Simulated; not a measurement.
**Nudged elastic band run: Ba4Ti4HO12F**

The input (input.yaml):

```yaml
crystal:
  lattice:
    - [6.928594, 0.0, 0.0]
    - [0.0, 5.6904, 0.0]
    - [0.0, 0.0, 16.721532]
  atoms:
    - { symbol: Ba, position: [0.0, 0.0, 0.0598031] }
    - { symbol: Ti, position: [0.5, 0.9857, 0.0598031] }
    - { symbol: O, position: [0.68588168, -0.01141414, 0.12345413] }
    - { symbol: O, position: [0.99119686, 0.75806598, 0.20180401] }
    - { symbol: O, position: [0.3366042, 0.75167, 0.1073256] }
    - { symbol: Ba, position: [0.65554919, 0.49385121, 0.16734376] }
    - { symbol: Ti, position: [0.12340775, 0.49747921, 0.16014967] }
    - { symbol: O, position: [0.0, 0.511, 0.0598031] }
    - { symbol: O, position: [0.3284311, 0.25167, 0.1097027] }
    - { symbol: O, position: [-0.01172465, 0.24044981, 0.19765494] }
    - { symbol: Ba, position: [0.31166652, 0.00964458, 0.27810995] }
    - { symbol: Ti, position: [0.83192906, 0.99694114, 0.27678519] }
    - { symbol: O, position: [0.9819162, 0.04156777, 0.35772594] }
    - { symbol: O, position: [0.32032521, 0.71368803, 0.39751229] }
    - { symbol: O, position: [0.67332318, 0.72824021, 0.30677871] }
    - { symbol: Ba, position: [0.98942069, 0.50599654, 0.41473605] }
    - { symbol: Ti, position: [0.46849202, 0.52320122, 0.34680529] }
    - { symbol: O, position: [0.31825252, 0.49471892, 0.25373839] }
    - { symbol: O, position: [0.65035717, 0.22462505, 0.28336583] }
    - { symbol: O, position: [0.43471775, 0.26249851, 0.41470257] }
    - { symbol: F, position: [0.14884133, 0.33935393, 0.52218731] }
    - { symbol: H, position: [0.34813081, 0.27664219, 0.46217737] }
basis:
  ecutwfc: 420.0
kpoints:
  mp_grid: { grid: [2, 2, 1] }
hamiltonian:
  xc: pbe
  dispersion: d3bj
  pseudopotentials: { kind: paw, paw: { folder: soft_1 } }
scf:
  occupations: { method: gaussian, width: 0.02 }
  lower_state_search: "off"
neb:
  images: 5
  f_tol: 0.05
  initial_path: idpp
  max_iterations: 53
  optimiser: fire
  constraints: [{ sites: [0, 1, 4, 7, 8] }]
  final_atoms:
    - { symbol: Ba, position: [0.0, 0.0, 0.05980313] }
    - { symbol: Ti, position: [0.50000001, 0.9857, 0.05980313] }
    - { symbol: O, position: [0.68438295, -0.00609461, 0.12449175] }
    - { symbol: O, position: [0.99162435, 0.7595505, 0.20051173] }
    - { symbol: O, position: [0.33660423, 0.75167, 0.10732558] }
    - { symbol: Ba, position: [0.65061288, 0.49578219, 0.16828135] }
    - { symbol: Ti, position: [0.12771079, 0.49646041, 0.1626111] }
    - { symbol: O, position: [0.0, 0.511, 0.05980313] }
    - { symbol: O, position: [0.32843109, 0.25167, 0.10970268] }
    - { symbol: O, position: [-0.01682355, 0.24500857, 0.20014453] }
    - { symbol: Ba, position: [0.31493113, -0.01062465, 0.26955131] }
    - { symbol: Ti, position: [0.8261385, 0.99544656, 0.27390757] }
    - { symbol: O, position: [0.97963911, -0.00688177, 0.35464706] }
    - { symbol: O, position: [0.33255655, 0.72856348, 0.40546854] }
    - { symbol: O, position: [0.65601487, 0.75478111, 0.29131844] }
    - { symbol: Ba, position: [1.00219606, 0.4953646, 0.37824348] }
    - { symbol: Ti, position: [0.48558588, 0.46899097, 0.35946033] }
    - { symbol: O, position: [0.31227046, 0.49881798, 0.25521463] }
    - { symbol: O, position: [0.65724955, 0.25372277, 0.29618887] }
    - { symbol: O, position: [0.33625573, 0.25672674, 0.39826079] }
    - { symbol: F, position: [-0.32472297, 0.49754064, 0.44390421] }
    - { symbol: H, position: [0.3765853, 0.87334533, 0.43056523] }
  order_check: true
```

Run as:

```bash
$ dft run input.yaml --threads 2 --pin off --max-ram 5120MiB --backend cpu --events-out ev --progress --plain --runs-dir out
```

Output, in part (warnings, iteration lines):

```
NEB end point (image 0): max|allowed force component| = 2.960e-2 eV/Å (the criterion of neb.relax_end_points is 1.000e-2)
NEB end point (image 6): max|allowed force component| = 2.934e-2 eV/Å (the criterion of neb.relax_end_points is 1.000e-2)
NEB iter   1: max|band force component| = 5.710e0 eV/Å  barrier→ = 4.3967 eV  barrier← = 5.5391 eV  Δτ_max = 0.0899 Å  (164 SCF iters)
NEB iter   2: max|band force component| = 5.604e0 eV/Å  barrier→ = 3.9316 eV  barrier← = 5.0739 eV  Δτ_max = 0.1649 Å  (57 SCF iters)
NEB iter   3: max|band force component| = 1.302e1 eV/Å  barrier→ = 3.1222 eV  barrier← = 4.2646 eV  Δτ_max = 0.0513 Å  (81 SCF iters)
NEB iter   4: max|band force component| = 4.290e0 eV/Å  barrier→ = 3.0308 eV  barrier← = 4.1732 eV  Δτ_max = 0.0623 Å  (68 SCF iters)
NEB iter   5: max|band force component| = 4.351e0 eV/Å  barrier→ = 2.8360 eV  barrier← = 3.9783 eV  Δτ_max = 0.0158 Å  (82 SCF iters)
NEB iter   6: max|band force component| = 4.362e0 eV/Å  barrier→ = 2.7410 eV  barrier← = 3.8833 eV  Δτ_max = 0.0316 Å  (64 SCF iters)
NEB iter   7: max|band force component| = 4.357e0 eV/Å  barrier→ = 2.5466 eV  barrier← = 3.6890 eV  Δτ_max = 0.0475 Å  (74 SCF iters)
NEB iter   8: max|band force component| = 4.122e0 eV/Å  barrier→ = 2.2453 eV  barrier← = 3.3877 eV  Δτ_max = 0.0148 Å  (77 SCF iters)
[... lines left out ...]
NEB iter  53: max|band force component| = 2.490e-1 eV/Å  barrier→ = 1.2983 eV  barrier← = 2.4407 eV  CI = image 2  Δτ_max = 0.0320 Å  (62 SCF iters)
Error: NEB band did not converge after 53 iterations: max|band force component| = 2.49e-1 eV/Å (threshold 5.0e-2); raise `neb.max_iterations` in a new run, which can start from the last band evaluated (`neb.initial_path`, with `crystal.atoms` and `neb.final_atoms` set to its first and last images), …
```

The run ended unconverged. The band didn't meet its force threshold, so its energies are provisional: the largest band force was still 0.25 eV/Å, and over the last iterations the top moved between 1.30 and 1.32 eV. Limits of this set-up: coarse k mesh, thin slab, slab without dipole correction.

Final band (atoms are numbered from 1 in the order of the input):

```json
{"image": "0", "path coordinate (Å)": "0.00", "energy (eV)": "0.00", "O20–H22 (Å)": "1.00", "Ti7–Ba16 (Å)": "4.36", "Ba11–H22 (Å)": "3.44"}
{"image": "1", "path coordinate (Å)": "1.50", "energy (eV)": "0.22", "O20–H22 (Å)": "0.97", "Ti7–Ba16 (Å)": "4.22", "Ba11–H22 (Å)": "3.72"}
{"image": "2", "path coordinate (Å)": "3.00", "energy (eV)": "1.30", "O20–H22 (Å)": "1.23", "Ti7–Ba16 (Å)": "4.26", "Ba11–H22 (Å)": "3.79"}
{"image": "3", "path coordinate (Å)": "4.02", "energy (eV)": "0.31", "O20–H22 (Å)": "2.38", "Ti7–Ba16 (Å)": "4.18", "Ba11–H22 (Å)": "3.65"}
{"image": "4", "path coordinate (Å)": "5.01", "energy (eV)": "0.06", "O20–H22 (Å)": "2.80", "Ti7–Ba16 (Å)": "4.07", "Ba11–H22 (Å)": "3.54"}
{"image": "5", "path coordinate (Å)": "6.05", "energy (eV)": "-0.75", "O20–H22 (Å)": "2.97", "Ti7–Ba16 (Å)": "3.86", "Ba11–H22 (Å)": "3.45"}
{"image": "6", "path coordinate (Å)": "7.12", "energy (eV)": "-1.14", "O20–H22 (Å)": "2.26", "Ti7–Ba16 (Å)": "3.71", "Ba11–H22 (Å)": "2.80"}
```

The run took 35 min on 2 threads of Intel(R) Xeon(R) 6975P-C (Granite Rapids), on a shared host, peak memory 2 GiB.
